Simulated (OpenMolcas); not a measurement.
# CH6FNSi (SMILES CN[SiH2]F), step by step, part 3 of 3

OpenMolcas 26.06.

**6. An energy scan at MC-PDFT[tPBE](2,2)/ANO-RCC-VDZP (DKH2, RICD fitting) (run 5)**

Input file step5.input:

```
* CH6FNSi MC-PDFT
>>> EXPORT MOLCAS_PRINT=2
>>> COPY $CurrDir/step2.RasOrb $Project.RasOrb
>>> ForEach K in (1, 2, 3, 4, 5, 6, 7, 8, 9)

&GATEWAY
 Coord = $CurrDir/point$K.xyz
 Basis = ANO-RCC-VDZP
 Group = NoSym
 RICD

&SEWARD

&RASSCF
 FileOrb = $Project.RasOrb
 Spin = 1
 Nactel = 2 0 0
 Inactive = 20
 Ras2 = 2
 OrbListing = Nothing
 OrbAppear = Compact

&MCPDFT
 KSDFT = T:PBE
>>> EndDo
```

Launch:

```bash
$ export MOLCAS_MEM=1860
$ pymolcas step5.input > step5.log
```

What it wrote:

```text
--- Start Module: gateway ---

                                              &GATEWAY

                       available to each process: 1.9 GB of memory, 1 thread

++    Symmetry information:
      ---------------------

                    Character Table for C1

                             E
                    a        1  x, y, xy, Rz, z, xz, Ry, yz, Rx, I
--

++    Basis set information:
      ----------------------

      Basis set label: C.ANO-RCC...3S2P1D.

      Electronic valence basis set:
      ------------------
      Associated Effective Charge   6.000000 au
      Associated Actual Charge      6.000000 au
      Nuclear Model: Point charge

      Shell  nPrim  nBasis  Cartesian Spherical Contaminant
         s      14       3        X
         p       9       2        X
         d       4       1                 X

      Basis set label: N.ANO-RCC...3S2P1D.

      Electronic valence basis set:
      ------------------
      Associated Effective Charge   7.000000 au
      Associated Actual Charge      7.000000 au
      Nuclear Model: Point charge

      Shell  nPrim  nBasis  Cartesian Spherical Contaminant
         s      14       3        X
         p       9       2        X
         d       4       1                 X

      Basis set label: SI.ANO-RCC...4S3P1D.

      Electronic valence basis set:
      ------------------
      Associated Effective Charge  14.000000 au
      Associated Actual Charge     14.000000 au
      Nuclear Model: Point charge

      Shell  nPrim  nBasis  Cartesian Spherical Contaminant
         s      17       4        X
         p      12       3        X
         d       5       1                 X

      Basis set label: F.ANO-RCC...3S2P1D.

      Electronic valence basis set:
      ------------------
      Associated Effective Charge   9.000000 au
      Associated Actual Charge      9.000000 au
      Nuclear Model: Point charge

      Shell  nPrim  nBasis  Cartesian Spherical Contaminant
         s      14       3        X
         p       9       2        X
         d       4       1                 X

      Basis set label: H.ANO-RCC...2S1P.

      Electronic valence basis set:
      ------------------
      Associated Effective Charge   1.000000 au
      Associated Actual Charge      1.000000 au
      Nuclear Model: Point charge

      Shell  nPrim  nBasis  Cartesian Spherical Contaminant
         s       8       2        X
         p       4       1        X
--

++    Molecular structure info:
      -------------------------

                    ************************************************
                    **** Cartesian Coordinates / bohr, angstrom ****
                    ************************************************

     Center  Label                x              y              z                     x              y              z
        1      C1              -1.316334       1.494996      -1.289470             -0.696574       0.791118      -0.682358
        2      N2              -0.672693      -0.273031       0.698711             -0.355974      -0.144482       0.369742
        3      SI3              1.938481      -1.399153       1.154434              1.025800      -0.740400       0.610900
[... 6 lines of this table left out ...]
       10      H10              3.848805       0.613594       0.792929              2.036700       0.324700       0.419600

                    ***************************************
                    *    InterNuclear Distances / bohr    *
                    ***************************************

               1 C1            2 N2            3 SI3           4 F4            5 H5            6 H6
    1 C1       0.000000
    2 N2       2.737345        0.000000
    3 SI3      4.994255        2.879942        0.000000
    4 F4       6.525311        4.983082        3.035055        0.000000
[... 5 lines of this table left out ...]
   10 H10      5.638432        4.608571        2.798424        4.633706        7.092106        7.006049

               7 H7            8 H8            9 H9           10 H10
    7 H7       0.000000
    8 H8       5.583345        0.000000
    9 H9       7.701696        4.891113        0.000000
   10 H10      4.772485        6.310604        4.707230        0.000000

                    *******************************************
                    *    InterNuclear Distances / angstrom    *
                    *******************************************

               1 C1            2 N2            3 SI3           4 F4            5 H5            6 H6
    1 C1       0.000000
    2 N2       1.448541        0.000000
    3 SI3      2.642846        1.524000        0.000000
    4 F4       3.453046        2.636933        1.606082        0.000000
[... 5 lines of this table left out ...]
   10 H10      2.983730        2.438751        1.480862        2.452052        3.752981        3.707441

               7 H7            8 H8            9 H9           10 H10
    7 H7       0.000000
    8 H8       2.954579        0.000000
    9 H9       4.075562        2.588266        0.000000
   10 H10      2.525490        3.339428        2.490959        0.000000

[... 170 lines left out ...]
      Convergence after 17 iterations
[... 12 lines left out ...]
      conf/sym  11     Coeff  Weight
[... 14 lines left out ...]
      RASSCF energy for state  1                   -485.06764472
[... 42 lines left out ...]
      Dipole Moment (debye):
[... 111 lines left out ...]
      Wave function energy weight                0.00
[... 291 lines left out ...]
      Nuclear repulsion energy =  179.02226743
[... 89 lines left out ...]
      printout of CI-coefficients larger than  0.05 for root  1
[... 9 lines left out ...]
      *                                                    Final results                                                     *
[... 19 lines left out ...]
::    RASSCF root number  1 Total energy:   -485.09427614
[... 86 lines left out ...]
      Spin density orbitals for root   1 are written to the SPDORB.1 file
[... 117 lines left out ...]
      Total MCPDFT energy for state   1                                  -486.29792373
[... 308 lines left out ...]
      Convergence after 15 iterations
[... 12 lines left out ...]
      conf/sym  11     Coeff  Weight
[... 14 lines left out ...]
      RASSCF energy for state  1                   -485.08372292
[... 42 lines left out ...]
      Dipole Moment (debye):
[... 112 lines left out ...]
      Wave function energy weight                0.00
[... 291 lines left out ...]
      Nuclear repulsion energy =  166.57114190
[... 89 lines left out ...]
      printout of CI-coefficients larger than  0.05 for root  1
[... 9 lines left out ...]
      *                                                    Final results                                                     *
[... 19 lines left out ...]
::    RASSCF root number  1 Total energy:   -485.04317103
[... 86 lines left out ...]
      Spin density orbitals for root   1 are written to the SPDORB.1 file
[... 117 lines left out ...]
      Total MCPDFT energy for state   1                                  -486.24781984
[... 308 lines left out ...]
      Convergence after 17 iterations
[... 12 lines left out ...]
      conf/sym  11     Coeff  Weight
[... 14 lines left out ...]
      RASSCF energy for state  1                   -484.98518503
[... 42 lines left out ...]
      Dipole Moment (debye):
[... 109 lines left out ...]
      Wave function energy weight                0.00
[... 291 lines left out ...]
      Nuclear repulsion energy =  151.44562843
[... 89 lines left out ...]
      printout of CI-coefficients larger than  0.05 for root  1
[... 9 lines left out ...]
      *                                                    Final results                                                     *
[... 19 lines left out ...]
::    RASSCF root number  1 Total energy:   -484.94314343
[... 83 lines left out ...]
      Spin density orbitals for root   1 are written to the SPDORB.1 file
[... 117 lines left out ...]
      Total MCPDFT energy for state   1                                  -486.13119664
[... 308 lines left out ...]
      Convergence after 14 iterations
[... 12 lines left out ...]
      conf/sym  11     Coeff  Weight
[... 14 lines left out ...]
      RASSCF energy for state  1                   -484.94465631
[... 42 lines left out ...]
      Dipole Moment (debye):
[... 109 lines left out ...]
      Wave function energy weight                0.00
[... 291 lines left out ...]
      Nuclear repulsion energy =  137.21783838
[... 89 lines left out ...]
      printout of CI-coefficients larger than  0.05 for root  1
[... 9 lines left out ...]
      *                                                    Final results                                                     *
[... 19 lines left out ...]
::    RASSCF root number  1 Total energy:   -484.94782756
[... 83 lines left out ...]
      Spin density orbitals for root   1 are written to the SPDORB.1 file
[... 117 lines left out ...]
      Total MCPDFT energy for state   1                                  -486.12374230
[... 308 lines left out ...]
      Convergence after 13 iterations
[... 12 lines left out ...]
      conf/sym  11     Coeff  Weight
[... 14 lines left out ...]
      RASSCF energy for state  1                   -484.94828039
[... 42 lines left out ...]
      Dipole Moment (debye):
[... 20 lines left out ...]
      LoProp Charges per center

                   C1       N2       SI3      F4       H5       H6       H7       H8       H9       H10
      Nuclear      6.0000   7.0000  14.0000   9.0000   1.0000   1.0000   1.0000   1.0000   1.0000   1.0000
      Electronic  -6.1670  -7.3286 -13.1938  -9.5529  -0.9039  -0.9084  -0.8982  -0.7935  -1.1266  -1.1271

      Total       -0.1670  -0.3286   0.8062  -0.5529   0.0961   0.0916   0.1018   0.2065  -0.1266  -0.1271
--

      Natural Bond Order analysis for root number:  1

++    Natural Bond Order analysis
      ---------------------------
      Based on LoProp computed density
      -------------------------------------------------------------------------------------
      Atom A       Atom B       Bond Order
      -------------------------------------------------------------------------------------
      NBO located      0.996 non-bonded electrons on atom C1
      NBO located      0.998 non-bonded electrons on atom N2
      NBO located      0.997 non-bonded electrons on atom SI3
      NBO located      1.000 non-bonded electrons on atom SI3
      NBO located      1.000 non-bonded electrons on atom SI3
      NBO located      0.998 non-bonded electrons on atom SI3
      NBO located      0.999 non-bonded electrons on atom SI3
      NBO located      1.000 non-bonded electrons on atom F4
      NBO located      1.000 non-bonded electrons on atom F4
      The remaining   14.721 electrons are to be considered as diffuse
--

--

      Average orbitals are written to the RASORB file
      Natural orbitals for root   1 are written to the RASORB.1 file
      Spin density orbitals for root   1 are written to the SPDORB.1 file

--- Stop Module: rasscf /rc=_RC_ALL_IS_WELL_ ---
--- Module rasscf spent 2 seconds ---

--- Start Module: mcpdft ---

                                              &MCPDFT

                       available to each process: 1.9 GB of memory, 1 thread

 ###############################################################################
 ###    WARNING: Deprecation warning: KSDF should be replaced                ###
 ###    with FUNC keyword                                                    ###
 ###############################################################################

++    Wave function specifications:
      -----------------------------

      Number of closed shell electrons          40
      Number of electrons in active shells       2
      Max number of holes in RAS1 space          0
      Max nr of electrons in RAS3 space          0
      Number of inactive orbitals               20
      Number of active orbitals                  2
      Number of secondary orbitals              68
      Spin quantum number                      0.0
      State symmetry                             1
      Number of CSFs                             3
      Number of RASSCF root(s) available         1
--

++    Orbital specifications:
      -----------------------

      Symmetry species                           1
                                                 a
      Frozen orbitals                            0
      Inactive orbitals                         20
      Active orbitals                            2
      RAS1 orbitals                              0
      RAS2 orbitals                              2
      RAS3 orbitals                              0
      Secondary orbitals                        68
      Deleted orbitals                           0
      Number of basis functions                 90
--

++    MCPDFT specifications:
      ----------------------

      Cholesky decomposition                     On
      Type of calculation                        MC-PDFT
      On-Top Functional                          T:PBE
      Exchange scaling factor                    1.00
      Correlation scaling factor                 1.00
      Wave function energy weight                0.00
--

      Numerical integration parameters
      --------------------------------
      Radial quadrature type:                         MHL
      Size of radial grid:                            75
      Lebedev angular grid:                           29
      Angular grid pruned with the crowding factor:  3.00E+00
                                 and fading factor:  6.00E+00
      Screening threshold for integral computation:   1.00E-11
      Radial quadrature accuracy:                     1.00E-25
      Maximum batch size:                             128
      AO values are stored on disk

++    DFT functional specifications:
      ------------------------------
      Using Libxc version: 6.2.2
      Please cite the following reference:
      S. Lehtola, C. Steigemann, M. J.T. Oliveira, and M. A.L. Marques.,  SoftwareX 7, 1–5 (2018) doi:10.1016/j.softx.2017.11.002

      * Perdew, Burke & Ernzerhof
        - J. P. Perdew, K. Burke, and M. Ernzerhof.,  Phys. Rev. Lett. 77, 3865 (1996) doi:10.1103/PhysRevLett.77.3865
        - J. P. Perdew, K. Burke, and M. Ernzerhof.,  Phys. Rev. Lett. 78, 1396 (1997) doi:10.1103/PhysRevLett.78.1396
      * Perdew, Burke & Ernzerhof
        - J. P. Perdew, K. Burke, and M. Ernzerhof.,  Phys. Rev. Lett. 77, 3865 (1996) doi:10.1103/PhysRevLett.77.3865
        - J. P. Perdew, K. Burke, and M. Ernzerhof.,  Phys. Rev. Lett. 78, 1396 (1997) doi:10.1103/PhysRevLett.78.1396
--
   File JOBOLD not found -- use JOBIPH.
      The MO-coefficients are taken from the file:
      JOBIPH
 Reference MC-SCF energies taken from JOBIPH

++    MC-PDFT RESULTS, STATE 0001
      ---------------------------

      MCSCF reference energy                                             -484.94828039

      Integrated total density:                                                 42.000
      Integrated alpha density before functional transformation:                21.000
      Integrated  beta density before functional transformation:                21.000
      Integrated alpha density  after functional transformation:                21.998
      Integrated  beta density  after functional transformation:                20.002
      Integrated alpha tau     before functional transformation:                 0.000
      Integrated  beta tau     before functional transformation:                 0.000
      Integrated alpha tau      after functional transformation:                 0.000
      Integrated  beta tau      after functional transformation:                 0.000
      NOTE:
      Densities after transformation are intermediate quantities
      and should not be interpreted as real spin densities

      Exchange energy scaling factor                                          1.000000
      Correlation energy scaling factor                                       1.000000

      Integrated alpha exchange energy                                      -22.612902
      Integrated beta  exchange energy                                      -21.675703
      Integrated  correlation   energy                                       -1.403852

      Nuclear Repulsion energy                                            129.49475095
      CASSCF contribution energy                                         -440.43136398
      On-top energy                                                       -45.69245740

      Total MCPDFT energy for state   1                                  -486.12382138
--

::    MCPDFT root number  1 Total energy:   -486.12382138

--- Stop Module: mcpdft /rc=_RC_ALL_IS_WELL_ ---
--- Module mcpdft spent 1 second ---

>>> END FOREACH

.##################.
.# Happy landing! #.
.##################.

    Timing: Wall=54.61 User=49.03 System=5.41
```

Wall time 55 s (1 thread of Intel Xeon 6975P-C (Granite Rapids), shared host); peak memory 0.083 GiB.

The scan, from its lowest point:

```tsv
Si3–N2 (Å)	energy (kJ/mol)
1.524	70.5
1.693	0.0
1.862	26.1
2.116	131.5
2.455	288.5
2.878	437.7
3.386	460.1
4.063	457.3
5.079	457.1
```

**7. Summary of results**

The summary covers parts 1 to 3.

| quantity | value |
| --- | --- |
| run 1, HF/ANO-RCC-MB: total energy | -484.72026 Eh |
| run 1, HF/ANO-RCC-MB: dipole moment | 2.19 D |
| run 1, HF/ANO-RCC-MB: HOMO energy | -11.41 eV |
| run 1, HF/ANO-RCC-MB: LUMO energy | 7.46 eV |
| run 1, HF/ANO-RCC-MB: HOMO–LUMO gap | 18.87 eV |
| run 2, CASSCF(2,2)/ANO-RCC-VDZP: total energy | -485.09428 Eh |
| run 2, CASSCF(2,2)/ANO-RCC-VDZP: dipole moment (CASSCF density) | 2.48 D |
| run 3, CASPT2(2,2)/ANO-RCC-VDZP: lowest energy of the scan | -485.69860 Eh |
| run 4, SC-NEVPT2(2,2)/ANO-RCC-VDZP: lowest energy of the scan | -485.69491 Eh |
| run 5, MC-PDFT[tPBE](2,2)/ANO-RCC-VDZP: lowest energy of the scan | -486.29792 Eh |

What this shows: Mulliken charges (run 1, HF/ANO-RCC-MB) run from -0.66 on N2 to +1.13 on Si3; they depend strongly on the basis. Mulliken charges (run 2, CASSCF(2,2)/ANO-RCC-VDZP) run from -0.52 on F4 to +0.99 on Si3. The run (run 3, CASPT2(2,2)/ANO-RCC-VDZP) may have ended on a state above the lowest. The run (run 4, SC-NEVPT2(2,2)/ANO-RCC-VDZP) may have ended on a state above the lowest. The run (run 5, MC-PDFT[tPBE](2,2)/ANO-RCC-VDZP) may have ended on a state above the lowest.
